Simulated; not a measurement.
**C₄H₉F₄HfNO₂: a spread of methods and bases**

How do the results and run time of C₄H₉F₄HfNO₂ respond when the settings are drawn wide?

Method: the settings change from run to run; program: unnamed code, Gaussian basis.

### Step 1. The geometry

The structure was relaxed beforehand with PBE0-D4 in a triple-zeta def2 set. Hf takes a core potential in def2 sets; no spin-orbit term is included.

SMILES `C[N](C)[Hf]([OH])([F])[O]CC(F)(F)F`, 21 atoms, charge 0, spin multiplicity 1.

Atoms are counted from 1 here; the program's logs count them from 0.

Bond lengths: C1–N2 1.445 Å, C1–H13 1.096 Å, C1–H14 1.099 Å, C1–H15 1.099 Å, N2–C3 1.443 Å, N2–Hf4 2.021 Å, C3–H16 1.092 Å, C3–H17 1.099 Å, C3–H18 1.099 Å, Hf4–O5 1.923 Å, Hf4–F6 1.928 Å, Hf4–O7 1.952 Å, O5–H19 0.952 Å, O7–C8 1.372 Å, C8–C9 1.516 Å, C8–H20 1.097 Å, C8–H21 1.097 Å, C9–F10 1.337 Å and more. Angles: N2–C1–H13 111.2°, N2–C1–H14 111.6°, N2–C1–H15 111.8°, H13–C1–H14 107.0°, H13–C1–H15 107.5°, H14–C1–H15 107.6°, C1–N2–C3 112.8°, C1–N2–Hf4 119.9°, C3–N2–Hf4 127.3°, N2–C3–H16 110.7°, N2–C3–H17 111.5°, N2–C3–H18 111.3°, H16–C3–H17 107.8°, H16–C3–H18 107.8°, H17–C3–H18 107.5°, N2–Hf4–O5 106.9°, N2–Hf4–F6 107.9°, N2–Hf4–O7 108.7° and more.

Geometry (Å):

```mol
C4H9F4HfNO2
  3D, bonds by distance, orders not assigned

 21 20  0  0  0  0  0  0  0  0999 V2000
   -0.2074    2.5831    0.3288 C   0  0
   -0.3758    1.2746    0.9178 N   0  0
    0.4166    1.0924    2.1096 C   0  0
   -1.5621   -0.0908    0.0159 Hf  0  0
   -1.9470   -1.4468    1.3233 O   0  0
   -3.1063    0.8319   -0.6778 F   0  0
   -0.6109   -0.8249   -1.5231 O   0  0
    0.5336   -1.2353   -2.1592 C   0  0
    1.3264   -2.1945   -1.2940 C   0  0
    0.6474   -3.3161   -1.0327 F   0  0
    1.6418   -1.6431   -0.1118 F   0  0
    2.4680   -2.5397   -1.8991 F   0  0
   -0.8290    2.6981   -0.5662 H   0  0
   -0.4993    3.3805    1.0266 H   0  0
    0.8357    2.7658    0.0334 H   0  0
    0.2512    0.1006    2.5358 H   0  0
    1.4909    1.1930    1.8993 H   0  0
    0.1600    1.8352    2.8783 H   0  0
   -2.1389   -2.3069    1.6827 H   0  0
    0.3047   -1.7610   -3.0938 H   0  0
    1.2004   -0.3960   -2.3939 H   0  0
  1  2  8  0
  2  3  8  0
  2  4  8  0
  4  5  8  0
  4  6  8  0
  4  7  8  0
  7  8  8  0
  8  9  8  0
  9 10  8  0
  9 11  8  0
  9 12  8  0
  1 13  8  0
  1 14  8  0
  1 15  8  0
  3 16  8  0
  3 17  8  0
  3 18  8  0
  5 19  8  0
  8 20  8  0
  8 21  8  0
M  END
```

### Step 2. revPBE/def2-TZVP

This run has atoms shaken by 0.15 Å, D3(BJ) dispersion, high accuracy.

in.yaml

```yaml
crystal:
  periodic: [false, false, false]
  atoms:
    - {symbol: C, position_ang: [-0.117641, 2.862719, 0.322489]}
    - {symbol: N, position_ang: [-0.307382, 1.539665, 0.920034]}
    - {symbol: C, position_ang: [0.558651, 1.066991, 2.231019]}
    - {symbol: Hf, position_ang: [-1.482014, -0.486545, -0.086005]}
    - {symbol: O, position_ang: [-1.808232, -1.247226, 1.133584]}
    - {symbol: F, position_ang: [-3.088569, 0.884889, -0.778671]}
    - {symbol: O, position_ang: [-0.672187, -0.918765, -1.576540]}
    - {symbol: C, position_ang: [0.659617, -1.340091, -2.176249]}
    - {symbol: C, position_ang: [1.183121, -2.230496, -1.323801]}
    - {symbol: F, position_ang: [0.744160, -3.370521, -1.032248]}
    - {symbol: F, position_ang: [1.799668, -1.660952, -0.065201]}
    - {symbol: F, position_ang: [2.606842, -2.378482, -1.768806]}
    - {symbol: H, position_ang: [-0.837030, 3.023890, -0.599004]}
    - {symbol: H, position_ang: [-0.603899, 3.390261, 1.224589]}
    - {symbol: H, position_ang: [0.925062, 2.899313, 0.191504]}
    - {symbol: H, position_ang: [0.211416, 0.377997, 2.384673]}
    - {symbol: H, position_ang: [1.480086, 1.251412, 1.949723]}
    - {symbol: H, position_ang: [0.332031, 1.699026, 2.570362]}
    - {symbol: H, position_ang: [-2.043439, -2.659468, 1.644077]}
    - {symbol: H, position_ang: [0.432750, -1.595333, -3.068205]}
    - {symbol: H, position_ang: [1.351322, -0.442113, -2.774224]}
basis:
  gaussian: {orbitals: def2-TZVP}
hamiltonian: {xc: {name: revPBE}, dispersion: d3bj}
accuracy: high
output: {forces: true}
```

Run with:

```
> dft run in.yaml --threads 4 --pin off --events-out ev --progress --plain --max-ram 46080MiB --backend cuda --devices 0, --max-vram 37GiB
```

Standard output, shortened:

```text
Functional definition: revPBE
  name "revPBE"
  cite "Zhang & Yang, Phys. Rev. Lett. 80, 890 (1998) doi:10.1103/PhysRevLett.80.890"
  cite "Perdew, Burke & Ernzerhof, Phys. Rev. Lett. 77, 3865 (1996) doi:10.1103/PhysRevLett.77.3865"
[...]
8090 factors; integrals over basis functions are off by at most 4.1e-6 eV
[...]
mean field -22039.98131345 eV, -809.9543740332 hartree, gradient 3.1e-8 eV, S^2 0.000000; 1 other end points of the search recorded, 0 dependent functions left out
[...]
reference -22039.98132100 eV, -809.9543743109 hartree; 52, 52 occupied and 383, 383 virtual orbitals, 8090 factors
Total energy: -22041.15209667 eV, -809.9973995232 hartree
Atom 0 at    -0.117641     2.862719     0.322489 Å, force    -3.438325    -1.334966     1.547347 eV/Å
Atom 1 at    -0.307382     1.539665     0.920034 Å, force    -1.276015    -4.540073    -0.835713 eV/Å
Atom 2 at     0.558651     1.066991     2.231019 Å, force    14.738691    -1.558852   -22.520913 eV/Å
Atom 3 at    -1.482014    -0.486545    -0.086005 Å, force     0.811244    26.126442   -19.378635 eV/Å
Atom 4 at    -1.808232    -1.247226     1.133584 Å, force    -7.029229   -20.402482    27.324326 eV/Å
Atom 5 at    -3.088569     0.884889    -0.778671 Å, force     1.450579    -1.770516     0.781245 eV/Å
Atom 6 at    -0.672187    -0.918765    -1.576540 Å, force     6.990317    -3.324050    -8.095496 eV/Å
Atom 7 at     0.659617    -1.340091    -2.176249 Å, force    -2.777927     8.294582     0.324223 eV/Å
Atom 8 at     1.183121    -2.230496    -1.323801 Å, force    10.660747    -0.411933     4.401167 eV/Å
Atom 9 at     0.744160    -3.370521    -1.032248 Å, force    -1.985362    -2.243354     0.318885 eV/Å
Atom 10 at     1.799668    -1.660952    -0.065201 Å, force    -3.353305     0.323744     0.197623 eV/Å
Atom 11 at     2.606842    -2.378482    -1.768806 Å, force    -1.143925    -1.301725    -2.056716 eV/Å
Atom 12 at    -0.837030     3.023890    -0.599004 Å, force     1.580642    -0.390925     1.510571 eV/Å
Atom 13 at    -0.603899     3.390261     1.224589 Å, force     1.116598     0.962560    -1.307652 eV/Å
Atom 14 at     0.925062     2.899313     0.191504 Å, force     1.674349     1.467438    -0.611782 eV/Å
Atom 15 at     0.211416     0.377997     2.384673 Å, force   -10.547297   -23.340371     5.687129 eV/Å
Atom 16 at     1.480086     1.251412     1.949723 Å, force     5.255018    -0.453512    -1.128540 eV/Å
Atom 17 at     0.332031     1.699026     2.570362 Å, force    -9.868989    27.133612    17.206718 eV/Å
Atom 18 at    -2.043439    -2.659468     1.644077 Å, force     0.275721     1.862011    -0.301496 eV/Å
Atom 19 at     0.432750    -1.595333    -3.068205 Å, force    -1.953560    -3.647156    -6.158275 eV/Å
Atom 20 at     1.351322    -0.442113    -2.774224 Å, force    -1.179971    -1.450474     3.095986 eV/Å
Dipole moment:     0.441177    -0.431698    -0.131230 e Å
```

It took 22 s on 1 × H100 (card shared with other runs) with 4 threads of AMD EPYC 7R13, shared host; peak host memory 1.9 GiB.

Largest force 34.818 eV/Å, dipole 3.03 D.

### Step 3. wB97X-V/def2-mTZVP

Options: atoms shaken by 0.08 Å.

in.yaml

```yaml
crystal:
  periodic: [false, false, false]
  atoms:
    - {symbol: C, position_ang: [-0.149886, 2.558739, 0.316983]}
    - {symbol: N, position_ang: [-0.302561, 1.213100, 0.933419]}
    - {symbol: C, position_ang: [0.274293, 1.153806, 2.076826]}
    - {symbol: Hf, position_ang: [-1.588271, -0.087566, -0.021850]}
    - {symbol: O, position_ang: [-1.968886, -1.441582, 1.322198]}
    - {symbol: F, position_ang: [-3.008869, 0.731581, -0.840889]}
    - {symbol: O, position_ang: [-0.694321, -0.938795, -1.672315]}
    - {symbol: C, position_ang: [0.471546, -1.290414, -2.147087]}
    - {symbol: C, position_ang: [1.445389, -2.061548, -1.243900]}
    - {symbol: F, position_ang: [0.575245, -3.453757, -0.974930]}
    - {symbol: F, position_ang: [1.605698, -1.765767, -0.065615]}
    - {symbol: F, position_ang: [2.418619, -2.501772, -1.884408]}
    - {symbol: H, position_ang: [-0.871526, 2.744176, -0.643960]}
    - {symbol: H, position_ang: [-0.560074, 3.429957, 0.999076]}
    - {symbol: H, position_ang: [0.936009, 2.814191, 0.116409]}
    - {symbol: H, position_ang: [0.260688, -0.027947, 2.485880]}
    - {symbol: H, position_ang: [1.390528, 1.167799, 1.934774]}
    - {symbol: H, position_ang: [0.146148, 1.875222, 2.869560]}
    - {symbol: H, position_ang: [-2.132027, -2.326432, 1.686149]}
    - {symbol: H, position_ang: [0.412391, -1.725729, -3.107775]}
    - {symbol: H, position_ang: [1.158674, -0.275232, -2.404616]}
basis:
  gaussian: {orbitals: def2-mTZVP}
hamiltonian: {xc: {name: wB97X-V}}
output: {forces: true}
```

Launched as before.

Standard output, shortened:

```text
Functional definition: wB97X-V
  name "wB97X-V"
  cite "Mardirossian & Head-Gordon, Phys. Chem. Chem. Phys. 16, 9904 (2014) doi:10.1039/C3CP54374A"
  cite "Becke, J. Chem. Phys. 107, 8554 (1997) doi:10.1063/1.475007"
  cite "Vydrov & Van Voorhis, J. Chem. Phys. 133, 244103 (2010) doi:10.1063/1.3521275"
[...]
      + integral(e_c_pw_opposite_spin*poly(b97_u_opposite, cos0, cos1)) + vv10(b, c)
2503 factors; their error is unknown
679 factors; integrals over basis functions are off by at most 1.1e-5 eV
[...]
mean field -22056.32190112 eV, -810.5548795542 hartree, gradient 3.1e-5 eV, S^2 0.000000; 0 other end points of the search recorded, 0 dependent functions left out
[...]
reference -22056.32189828 eV, -810.5548794499 hartree; 52, 52 occupied and 230, 230 virtual orbitals, 2503 factors
Total energy: -22056.32189828 eV, -810.5548794499 hartree
[...]
Atom 11 at     2.418619    -2.501772    -1.884408 Å, force     3.845247    -0.712571    -1.340901 eV/Å
Atom 12 at    -0.871526     2.744176    -0.643960 Å, force     2.044401    -0.836579     1.816329 eV/Å
Atom 13 at    -0.560074     3.429957     0.999076 Å, force     0.839936    -1.733678    -0.748814 eV/Å
Atom 14 at     0.936009     2.814191     0.116409 Å, force    -1.126017    -0.391135    -0.140961 eV/Å
Atom 15 at     0.260688    -0.027947     2.485880 Å, force    -0.550926     3.115603    -0.338590 eV/Å
Atom 16 at     1.390528     1.167799     1.934774 Å, force    -0.036829     0.419990     0.182650 eV/Å
Atom 17 at     0.146148     1.875222     2.869560 Å, force    -1.033129     0.412895     0.431064 eV/Å
Atom 18 at    -2.132027    -2.326432     1.686149 Å, force     0.101371     0.545373    -0.368422 eV/Å
Atom 19 at     0.412391    -1.725729    -3.107775 Å, force     0.049057    -1.277080    -0.975748 eV/Å
Atom 20 at     1.158674    -0.275232    -2.404616 Å, force    -1.262238    -2.001524     0.553451 eV/Å
Dipole moment:     0.146129     0.633647     0.186898 e Å
```

It took 7 s on 1 × H100 (card shared with other runs) with 4 threads of AMD EPYC 7R13, shared host.

Largest force 10.760 eV/Å, dipole 3.25 D.

### Step 4. BLYP/def2-SVPD

Set apart from the defaults: atoms shaken by 0.03 Å, D3(BJ) dispersion, the search for lower states set to light.

in.yaml

```yaml
crystal:
  periodic: [false, false, false]
  atoms:
    - {symbol: C, position_ang: [-0.193631, 2.620805, 0.317040]}
    - {symbol: N, position_ang: [-0.329062, 1.302031, 0.915120]}
    - {symbol: C, position_ang: [0.397312, 1.064404, 2.083621]}
    - {symbol: Hf, position_ang: [-1.515986, -0.073290, 0.011299]}
    - {symbol: O, position_ang: [-1.878604, -1.436470, 1.362672]}
    - {symbol: F, position_ang: [-3.141990, 0.857155, -0.658279]}
    - {symbol: O, position_ang: [-0.595355, -0.775808, -1.525686]}
    - {symbol: C, position_ang: [0.552245, -1.235172, -2.142201]}
    - {symbol: C, position_ang: [1.311001, -2.228050, -1.264923]}
    - {symbol: F, position_ang: [0.648104, -3.301393, -1.004023]}
    - {symbol: F, position_ang: [1.606966, -1.665582, -0.132990]}
    - {symbol: F, position_ang: [2.447803, -2.561020, -1.896355]}
    - {symbol: H, position_ang: [-0.814754, 2.731865, -0.568846]}
    - {symbol: H, position_ang: [-0.480823, 3.429085, 1.049041]}
    - {symbol: H, position_ang: [0.824499, 2.768501, -0.014250]}
    - {symbol: H, position_ang: [0.259685, 0.086076, 2.583016]}
    - {symbol: H, position_ang: [1.484237, 1.157545, 1.897242]}
    - {symbol: H, position_ang: [0.077017, 1.832915, 2.847709]}
    - {symbol: H, position_ang: [-2.156961, -2.286766, 1.657466]}
    - {symbol: H, position_ang: [0.288241, -1.768399, -3.065171]}
    - {symbol: H, position_ang: [1.213050, -0.432960, -2.338196]}
basis:
  gaussian: {orbitals: def2-SVPD}
hamiltonian: {xc: {name: BLYP}, dispersion: d3bj}
scf: {lower_state_search: light}
```

Same command.

Standard output:

```text
Functional definition: BLYP
  name "BLYP"
  cite "Becke, Phys. Rev. A 38, 3098 (1988) doi:10.1103/PhysRevA.38.3098"
  cite "Lee, Yang & Parr, Phys. Rev. B 37, 785 (1988) doi:10.1103/PhysRevB.37.785"
  parameter beta = 0.0042
  parameter a = 0.04918
  parameter b = 0.132
  parameter c = 0.2533
  parameter d = 0.349
  exchange = b88_x(beta = beta)
  correlation = lyp_c(a = a, b = b, c = c, d = d)
2857 factors; their error is unknown
mean field evaluation 1: about -22008.6171 eV, gradient 1.3e2 eV
mean field evaluation 2: about -21788.8309 eV, gradient 3.3e2 eV
mean field evaluation 4: about -22039.0521 eV, gradient 3.0e1 eV
mean field evaluation 8: about -22040.7184 eV, gradient 3.9e-1 eV
mean field evaluation 16: about -22040.5327 eV, gradient 7.6e-3 eV
mean field -22040.53268530 eV, -809.9746365751 hartree, gradient 3.4e-5 eV, S^2 0.000000; 0 other end points of the search recorded, 0 dependent functions left out
reference -22040.53324002 eV, -809.9746569607 hartree; 52, 52 occupied and 293, 293 virtual orbitals, 2857 factors
Total energy: -22041.59460829 eV, -810.0136615254 hartree
```

Run time: 3.5 s. Hardware: 1 × H100 (card shared with other runs) with 4 threads of AMD EPYC 7R13, shared host.

### Step 5. SVWN5/x2c-TZVPPall

Options: relativity set to none.

in.yaml

```yaml
crystal:
  periodic: [false, false, false]
  atoms:
    - {symbol: C, position_ang: [-0.207390, 2.583054, 0.328838]}
    - {symbol: N, position_ang: [-0.375753, 1.274612, 0.917832]}
    - {symbol: C, position_ang: [0.416633, 1.092376, 2.109555]}
    - {symbol: Hf, position_ang: [-1.562062, -0.090768, 0.015868]}
    - {symbol: O, position_ang: [-1.946973, -1.446843, 1.323324]}
    - {symbol: F, position_ang: [-3.106265, 0.831885, -0.677791]}
    - {symbol: O, position_ang: [-0.610948, -0.824935, -1.523140]}
    - {symbol: C, position_ang: [0.533553, -1.235283, -2.159175]}
    - {symbol: C, position_ang: [1.326441, -2.194512, -1.293979]}
    - {symbol: F, position_ang: [0.647397, -3.316116, -1.032657]}
    - {symbol: F, position_ang: [1.641783, -1.643055, -0.111821]}
    - {symbol: F, position_ang: [2.467987, -2.539690, -1.899078]}
    - {symbol: H, position_ang: [-0.829047, 2.698124, -0.566195]}
    - {symbol: H, position_ang: [-0.499347, 3.380517, 1.026593]}
    - {symbol: H, position_ang: [0.835681, 2.765780, 0.033378]}
    - {symbol: H, position_ang: [0.251241, 0.100575, 2.535788]}
    - {symbol: H, position_ang: [1.490881, 1.193048, 1.899342]}
    - {symbol: H, position_ang: [0.159962, 1.835191, 2.878315]}
    - {symbol: H, position_ang: [-2.138888, -2.306946, 1.682699]}
    - {symbol: H, position_ang: [0.304696, -1.760979, -3.093837]}
    - {symbol: H, position_ang: [1.200409, -0.396044, -2.393868]}
basis:
  gaussian: {orbitals: x2c-TZVPPall}
hamiltonian: {xc: {name: SVWN5}, pseudopotentials: {relativity: none}}
output: {forces: true}
```

The command is unchanged.

Standard output, shortened:

```text
Functional definition: SVWN5
  name "SVWN5"
  cite "Dirac, Proc. Camb. Phil. Soc. 26, 376 (1930) doi:10.1017/S0305004100016108"
  cite "Slater, Phys. Rev. 81, 385 (1951) doi:10.1103/PhysRev.81.385"
  cite "Vosko, Wilk & Nusair, Can. J. Phys. 58, 1200 (1980) doi:10.1139/p80-159"
[...]
3151 factors; their error is unknown
[...]
mean field -399261.62999754 eV, -14672.5942731566 hartree, gradient 3.3e-5 eV, S^2 0.000000; 0 other end points of the search recorded, 0 dependent functions left out
[...]
reference -399261.63007628 eV, -14672.5942760504 hartree; 82, 82 occupied and 482, 482 virtual orbitals, 3151 factors
WARN: the results are in doubt because the basis set is contracted for relativity, which is off
Total energy: -399261.63007628 eV, -14672.5942760504 hartree
Atom 0 at    -0.207390     2.583054     0.328838 Å, force    -0.443754    -0.992053     0.208904 eV/Å
[...]
Atom 12 at    -0.829047     2.698124    -0.566195 Å, force    -0.169980     0.029912    -0.329057 eV/Å
Atom 13 at    -0.499347     3.380517     1.026593 Å, force    -0.143645     0.102541     0.211287 eV/Å
Atom 14 at     0.835681     2.765780     0.033378 Å, force     0.262708    -0.068225    -0.111483 eV/Å
Atom 15 at     0.251241     0.100575     2.535788 Å, force    -0.193406    -0.361812     0.074399 eV/Å
Atom 16 at     1.490881     1.193048     1.899342 Å, force     0.251687    -0.024122    -0.158799 eV/Å
Atom 17 at     0.159962     1.835191     2.878315 Å, force    -0.209499     0.180240     0.137896 eV/Å
Atom 18 at    -2.138888    -2.306946     1.682699 Å, force    -0.060783    -0.173628     0.174726 eV/Å
Atom 19 at     0.304696    -1.760979    -3.093837 Å, force    -0.060537    -0.152387    -0.284752 eV/Å
Atom 20 at     1.200409    -0.396044    -2.393868 Å, force     0.257665     0.234025     0.221154 eV/Å
Dipole moment:     0.256421     0.098345     0.136823 e Å
In doubt: the basis set is contracted for relativity, which is off
```

It took 6.5 s on 1 × H100 (card shared with other runs) with 4 threads of AMD EPYC 7R13, shared host.

Largest force 1.789 eV/Å, dipole 1.47 D. The log holds a warning on this run.

### Step 6. BHLYP/ANO-RCC-VTZP

Set apart from the defaults: D4 dispersion, relativity set to scalar, high accuracy.

Edit in.yaml of step 5 so:

```diff
@@ -25,4 +25,5 @@
 basis:
-  gaussian: {orbitals: x2c-TZVPPall}
-hamiltonian: {xc: {name: SVWN5}, pseudopotentials: {relativity: none}}
+  gaussian: {orbitals: ANO-RCC-VTZP}
+hamiltonian: {xc: {name: BHLYP}, dispersion: d4, pseudopotentials: {relativity: scalar}}
+accuracy: high
 output: {forces: true}
```

The command is unchanged.

Standard output, shortened:

```text
Functional definition: BHLYP
  name "BHLYP"
  cite "Becke, J. Chem. Phys. 98, 1372 (1993) doi:10.1063/1.464304"
  cite "Becke, Phys. Rev. A 38, 3098 (1988) doi:10.1103/PhysRevA.38.3098"
  cite "Lee, Yang & Parr, Phys. Rev. B 37, 785 (1988) doi:10.1103/PhysRevB.37.785"
[...]
10983 factors; integrals over basis functions are off by at most 5.7e-9 eV
[...]
mean field -431114.54492444 eV, -15843.1673060390 hartree, gradient 3.9e-8 eV, S^2 0.000000; 0 other end points of the search recorded, 0 dependent functions left out
[...]
reference -431114.54497371 eV, -15843.1673078499 hartree; 82, 82 occupied and 478, 478 virtual orbitals, 10983 factors
Total energy: -431115.17205917 eV, -15843.1903528154 hartree
Relativity: scalar
Atom 0 at    -0.207390     2.583054     0.328838 Å, force     0.043023     0.297104    -0.117117 eV/Å
[...]
Atom 11 at     2.467987    -2.539690    -1.899078 Å, force    -0.491999     0.128312     0.298072 eV/Å
Atom 12 at    -0.829047     2.698124    -0.566195 Å, force     0.190489    -0.037914     0.270962 eV/Å
Atom 13 at    -0.499347     3.380517     1.026593 Å, force     0.088505    -0.260170    -0.216363 eV/Å
Atom 14 at     0.835681     2.765780     0.033378 Å, force    -0.326622    -0.065196     0.093955 eV/Å
Atom 15 at     0.251241     0.100575     2.535788 Å, force     0.054809     0.313736    -0.132059 eV/Å
Atom 16 at     1.490881     1.193048     1.899342 Å, force    -0.339769    -0.033829     0.056256 eV/Å
Atom 17 at     0.159962     1.835191     2.878315 Å, force     0.071995    -0.233158    -0.246452 eV/Å
Atom 18 at    -2.138888    -2.306946     1.682699 Å, force     0.109938     0.491581    -0.209743 eV/Å
Atom 19 at     0.304696    -1.760979    -3.093837 Å, force     0.057489     0.182292     0.335840 eV/Å
Atom 20 at     1.200409    -0.396044    -2.393868 Å, force    -0.244474    -0.273828     0.100114 eV/Å
Dipole moment:     0.191987     0.067299     0.073346 e Å
```

Wall time 3.3 min (1 × H100 (card shared with other runs) with 4 threads of AMD EPYC 7R13, shared host); peak host memory 4.3 GiB.

Largest force 0.589 eV/Å, dipole 1.04 D.

[end of part 1 of 2]
